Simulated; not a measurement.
# GaAs: an energy map of one atom, part 2 of 2

This session takes GaAs and sets out to map the energy of atom 2 (As) over a plane.

DFT PBE, scalar-relativistic, plane waves, PAW. Earlier steps stand in the parts before.

### 11 At p = -0.225, q = 0.000

The input, input.yaml:

```yaml
crystal:
  lattice:
    - [0.0, 2.82685, 2.82685]
    - [2.82685, 0.0, 2.82685]
    - [2.82685, 2.82685, 0.0]
  atoms:
    - { symbol: Ga, position: [0.0, 0.0, 0.0] }
    - { symbol: As, position: [0.75, 0.75, 0.6937186176] }
basis:
  ecutwfc: 420
kpoints:
  mp_grid: { grid: [10, 10, 10] }
hamiltonian:
  xc: pbe
scf:
  occupations: { method: gaussian, width: 0.05 }
output:
  forces: true
  stress: true
  eigenvalues: true
```

Command:

```bash
dft run input.yaml --threads 1 --pin off --max-ram 2560MiB --backend cpu --events-out ev --progress --plain --runs-dir out
```

What it wrote, shortened:

```text
Warning: RAYON_NUM_THREADS=1 ignored (pool sized by the plan → 1); use --threads N
[...]
Pseudopotentials: kind: paw
Pseudopotential: Ga, paw, valence charge 13, recommended cutoff 420 eV (normal), Ga.paw
Pseudopotential: As, paw, valence charge 15, recommended cutoff 420 eV (normal), As.paw
Functional definition: PBE
[...]
Crystal: 2 atoms, lattice volume = 45.179 Å³
Basis set: ecut = 420 eV, 893 PW (Γ), exchange–correlation on 54×54×54 points (8 copies of the dense FFT grid, shifted against one another)
Bands: 18, of which v1, the nominal top of the filled ones, is band 14 counted from 1 (13 counted from 0)
Symmetry: 2 space group operations
Space group: Cm (ITA 8), of the structure as read, at distance tolerance 3.6e-5 Å
k-points: 282 of 1000 (time reversal used)
[...]
SCF iter   1: F=—  HF=-8639.596577 eV  |F-HF|=—  |Δ(HF+E_count)|=         —  Δρ=1.64e-3  dr2=1.90e-3  ethr=1.77e-3  ⟨swp⟩=5.9  Hψ=24842  notcnv=0
[...]
SCF iter   6: F=-8639.595574 eV  HF=-8639.595574 eV  |F-HF|=1.38e-8  |Δ(HF+E_count)|=   4.49e-7  Δρ=5.76e-6  dr2=1.43e-8  ethr=3.57e-10  ⟨swp⟩=5.3  Hψ=21995  notcnv=0
[...]
SCF converged after 6 iterations
Free energy (F): -8639.595574 eV
[...]
E sigma→0 (E₀):  -8639.595551 eV
Entropy (-TS):   -0.000047 eV (-0.024 meV/atom)
Fermi energy:    8.705733 eV
[...]
--- Forces (eV/Å), atoms counted from 1 ---
  atom   1  Ga    -1.53670990    -1.53670990     0.69493399
  atom   2  As     1.53671681     1.53671681    -0.69493099
[...]
--- Stress (GPa, compression-positive) ---
        4.466725       1.885919      -4.678413
        1.885919       4.466725      -4.678413
       -4.678413      -4.678413       5.549569
  P = ⅓ Tr σ = 4.8277 GPa (48.277 kbar)
--- Band table (eV; the first three rows and the last of 282) ---
  k-point 0: bands = ["-26.9870", "-26.9758", "-26.9548", "-26.9403", "-26.9394", "-6.7626", "-6.6906", "-6.6813", "-6.6147", "-6.6143", "-4.5489", "7.4551", "8.2253", "8.6807", "8.7349", "11.6564", "11.8154", "12.4965"]
[...]
```

It took 15 s on 1 thread of Intel Xeon Platinum 8259CL at 2.50GHz (Skylake/Cascade Lake), shared host; peak memory 0.58 GiB.

### 12 Point p = -0.225, q = 0.450

Changes to input.yaml since step 11:

```diff
@@ -7,3 +7,3 @@
     - { symbol: Ga, position: [0.0, 0.0, 0.0] }
-    - { symbol: As, position: [0.75, 0.75, 0.6937186176] }
+    - { symbol: As, position: [0.8295938943, 0.8295938943, 0.6141247234] }
 basis:
```

Command:

```bash
dft run input.yaml --threads 1 --pin off --max-ram 2560MiB --backend cpu --events-out ev --progress --plain --runs-dir out
```

What it wrote, shortened:

```text
Warning: RAYON_NUM_THREADS=1 ignored (pool sized by the plan → 1); use --threads N
[...]
[... 4 set-up lines as earlier in the session ...]
[...]
Crystal: 2 atoms, lattice volume = 45.179 Å³
Basis set: ecut = 420 eV, 893 PW (Γ), exchange–correlation on 54×54×54 points (8 copies of the dense FFT grid, shifted against one another)
Bands: 18, of which v1, the nominal top of the filled ones, is band 14 counted from 1 (13 counted from 0)
[... 2 set-up lines as earlier in the session ...]
k-points: 282 of 1000 (time reversal used)
[...]
SCF iter   1: F=—  HF=-8638.296805 eV  |F-HF|=—  |Δ(HF+E_count)|=         —  Δρ=1.74e-3  dr2=1.67e-3  ethr=1.77e-3  ⟨swp⟩=5.6  Hψ=24527  notcnv=0
[...]
SCF iter   6: F=-8638.297405 eV  HF=-8638.297405 eV  |F-HF|=6.39e-9  |Δ(HF+E_count)|=   8.02e-8  Δρ=4.87e-6  dr2=5.88e-9  ethr=3.57e-10  ⟨swp⟩=5.0  Hψ=21934  notcnv=0
[...]
SCF converged after 6 iterations
Free energy (F): -8638.297405 eV
[...]
E sigma→0 (E₀):  -8638.297312 eV
Entropy (-TS):   -0.000185 eV (-0.093 meV/atom)
Fermi energy:    8.603910 eV
[...]
--- Forces (eV/Å), atoms counted from 1 ---
  atom   1  Ga    -4.26336237    -4.26336237     4.74548817
  atom   2  As     4.26337980     4.26337980    -4.74550777
[...]
--- Stress (GPa, compression-positive) ---
       16.392525      18.390378     -11.744534
       18.390378      16.392525     -11.744534
      -11.744535     -11.744535       8.182182
  P = ⅓ Tr σ = 13.6557 GPa (136.557 kbar)
--- Band table (eV; the first three rows and the last of 282) ---
  k-point 0: bands = ["-27.1385", "-27.0874", "-27.0584", "-26.9983", "-26.9964", "-7.4585", "-7.1304", "-7.0783", "-6.9946", "-6.9927", "-4.5904", "6.4474", "8.5482", "8.7226", "8.7325", "11.4075", "11.8107", "13.5482"]
[...]
```

It took 16 s on 1 thread of Intel Xeon Platinum 8259CL at 2.50GHz (Skylake/Cascade Lake), shared host; peak memory 0.58 GiB.

### 13 At p = 0.000, q = -0.225

Changes to input.yaml since step 12:

```diff
@@ -7,3 +7,3 @@
     - { symbol: Ga, position: [0.0, 0.0, 0.0] }
-    - { symbol: As, position: [0.8295938943, 0.8295938943, 0.6141247234] }
+    - { symbol: As, position: [0.7102030529, 0.7102030529, 0.7897969471] }
 basis:
```

Command:

```bash
dft run input.yaml --threads 1 --pin off --max-ram 2560MiB --backend cpu --events-out ev --progress --plain --runs-dir out
```

What it wrote, shortened:

```text
[...]
SCF converged after 8 iterations
Free energy (F): -8639.602858 eV
[...]
E sigma→0 (E₀):  -8639.602830 eV
Entropy (-TS):   -0.000056 eV (-0.028 meV/atom)
Fermi energy:    8.703424 eV
[...]
--- Forces (eV/Å), atoms counted from 1 ---
  atom   1  Ga    -0.00000000    -0.00000000    -2.04392651
  atom   2  As     0.00000000    -0.00000000     2.04394706
[...]
--- Stress (GPa, compression-positive) ---
        5.415207      -6.376117       0.000000
       -6.376117       5.415207       0.000000
       -0.000000       0.000000       3.482383
  P = ⅓ Tr σ = 4.7709 GPa (47.709 kbar)
--- Band table (eV; the first three rows and the last of 171) ---
  k-point 0: bands = ["-26.9813", "-26.9798", "-26.9519", "-26.9421", "-26.9369", "-6.7401", "-6.7208", "-6.6685", "-6.6149", "-6.6127", "-4.5480", "7.4162", "8.2753", "8.7009", "8.7060", "11.6441", "11.8276", "12.4936"]
[...]
```

Wall time 12 s (1 thread of Intel Xeon Platinum 8259CL at 2.50GHz (Skylake/Cascade Lake), shared host); peak memory 0.49 GiB.

### 14 Point p = -0.225, q = -0.225

Changes to input.yaml since step 13:

```diff
@@ -7,3 +7,3 @@
     - { symbol: Ga, position: [0.0, 0.0, 0.0] }
-    - { symbol: As, position: [0.7102030529, 0.7102030529, 0.7897969471] }
+    - { symbol: As, position: [0.7102030529, 0.7102030529, 0.7335155648] }
 basis:
```

Command:

```bash
dft run input.yaml --threads 1 --pin off --max-ram 2560MiB --backend cpu --events-out ev --progress --plain --runs-dir out
```

What it wrote, shortened:

```text
Warning: RAYON_NUM_THREADS=1 ignored (pool sized by the plan → 1); use --threads N
[...]
[... 4 set-up lines as earlier in the session ...]
[...]
Crystal: 2 atoms, lattice volume = 45.179 Å³
Basis set: ecut = 420 eV, 893 PW (Γ), exchange–correlation on 54×54×54 points (8 copies of the dense FFT grid, shifted against one another)
Bands: 18, of which v1, the nominal top of the filled ones, is band 14 counted from 1 (13 counted from 0)
[... 2 set-up lines as earlier in the session ...]
k-points: 282 of 1000 (time reversal used)
[...]
SCF iter   1: F=—  HF=-8639.500301 eV  |F-HF|=—  |Δ(HF+E_count)|=         —  Δρ=1.80e-3  dr2=2.08e-3  ethr=1.77e-3  ⟨swp⟩=5.8  Hψ=24841  notcnv=0
[...]
SCF iter   8: F=-8639.499163 eV  HF=-8639.499163 eV  |F-HF|=1.49e-8  |Δ(HF+E_count)|=   8.05e-8  Δρ=8.84e-6  dr2=1.74e-8  ethr=3.57e-10  ⟨swp⟩=5.0  Hψ=22729  notcnv=0
[...]
SCF converged after 8 iterations
Free energy (F): -8639.499163 eV
[...]
E sigma→0 (E₀):  -8639.499039 eV
Entropy (-TS):   -0.000250 eV (-0.125 meV/atom)
Fermi energy:    8.696983 eV
[...]
--- Forces (eV/Å), atoms counted from 1 ---
  atom   1  Ga    -0.65786183    -0.65786183    -1.49516199
  atom   2  As     0.65786862     0.65786862     1.49517584
[...]
--- Stress (GPa, compression-positive) ---
        5.620465      -4.894030      -2.353291
       -4.894030       5.620465      -2.353291
       -2.353291      -2.353291       4.605723
  P = ⅓ Tr σ = 5.2822 GPa (52.822 kbar)
--- Band table (eV; the first three rows and the last of 282) ---
  k-point 0: bands = ["-26.9929", "-26.9916", "-26.9458", "-26.9404", "-26.9369", "-6.7864", "-6.7664", "-6.7451", "-6.6658", "-6.6654", "-4.5490", "7.4842", "7.8260", "8.6866", "8.8680", "11.8205", "12.0871", "12.3909"]
[...]
```

Run time: 23 s. Hardware: 1 thread of Intel Xeon Platinum 8259CL at 2.50GHz (Skylake/Cascade Lake), shared host; peak memory 0.58 GiB.

### 15 p = -0.225, q = 0.225

Changes to input.yaml since step 14:

```diff
@@ -7,3 +7,3 @@
     - { symbol: Ga, position: [0.0, 0.0, 0.0] }
-    - { symbol: As, position: [0.7102030529, 0.7102030529, 0.7335155648] }
+    - { symbol: As, position: [0.7897969471, 0.7897969471, 0.6539216705] }
 basis:
```

Command:

```bash
dft run input.yaml --threads 1 --pin off --max-ram 2560MiB --backend cpu --events-out ev --progress --plain --runs-dir out
```

What it wrote, shortened:

```text
[...]
SCF converged after 7 iterations
Free energy (F): -8639.180115 eV
[...]
E sigma→0 (E₀):  -8639.180088 eV
Entropy (-TS):   -0.000054 eV (-0.027 meV/atom)
Fermi energy:    8.693394 eV
[...]
--- Forces (eV/Å), atoms counted from 1 ---
  atom   1  Ga    -2.70436869    -2.70436869     2.96598852
  atom   2  As     2.70436345     2.70436345    -2.96600096
[...]
--- Stress (GPa, compression-positive) ---
        8.083096       9.252165      -8.027796
        9.252165       8.083096      -8.027796
       -8.027797      -8.027797       6.971504
  P = ⅓ Tr σ = 7.7126 GPa (77.126 kbar)
--- Band table (eV; the first three rows and the last of 282) ---
  k-point 0: bands = ["-27.0333", "-26.9987", "-26.9908", "-26.9518", "-26.9511", "-7.0121", "-6.8146", "-6.8055", "-6.7393", "-6.7389", "-4.5624", "7.0248", "8.5802", "8.6820", "8.7047", "11.5484", "11.5575", "12.9796"]
[...]
```

It took 17 s on 1 thread of Intel Xeon Platinum 8259CL at 2.50GHz (Skylake/Cascade Lake), shared host; peak memory 0.55 GiB.

### 16 Results of the scan

Energy above the undisturbed cell in eV/cell; points alike by symmetry are filled in, and a dash was not computed:

| p \ q | -0.450 | -0.225 | 0.000 | 0.225 | 0.450 |
| --- | --- | --- | --- | --- | --- |
| -0.450 | 0.887 | 0.666 | 0.997 | 2.017 | 3.748 |
| -0.225 | 0.876 | 0.339 | 0.242 | 0.658 | 1.540 |
| 0.000 | 0.881 | 0.235 | 0.000 | 0.235 | 0.881 |
| 0.225 | 0.876 | 0.339 | 0.242 | 0.658 | 1.540 |
| 0.450 | 0.887 | 0.666 | 0.997 | 2.017 | 3.748 |

Pressure in GPa:

| p \ q | -0.450 | -0.225 | 0.000 | 0.225 | 0.450 |
| --- | --- | --- | --- | --- | --- |
| -0.450 | 8.0 | 7.0 | 9.8 | 17.2 | 29.0 |
| -0.225 | 8.6 | 5.3 | 4.8 | 7.7 | 13.7 |
| 0.000 | 8.9 | 4.8 | 3.3 | 4.8 | 8.9 |
| 0.225 | 8.6 | 5.3 | 4.8 | 7.7 | 13.7 |
| 0.450 | 8.0 | 7.0 | 9.8 | 17.2 | 29.0 |

Gap on the mesh in eV:

```
 p \ q  -0.450  -0.225  0.000  0.225  0.450
-0.450    0.00    0.00   0.00   0.00   0.00
-0.225    0.00    0.00   0.05   0.02   0.00
 0.000    0.00    0.01   0.52   0.01   0.00
 0.225    0.00    0.00   0.05   0.02   0.00
 0.450    0.00    0.00   0.00   0.00   0.00
```

Where the gap reads zero, the mesh chosen for the insulator is on the coarse side.

### 17 Outcome

What follows sums up all 2 parts.

```
                         quantity                                      value
                    highest point  3.748 eV/cell at (p, q) = (-0.450, 0.450)
lowest point away from the origin           0.235 eV/cell at (0.000, -0.225)
```

**Reading.** No computed point lies below the origin. The gap on the mesh runs from 0.00 to 0.52 eV over the map. Where forces pass 15 eV/Å atoms stand far too close, the PAW spheres overlap strongly and those numbers are rough.
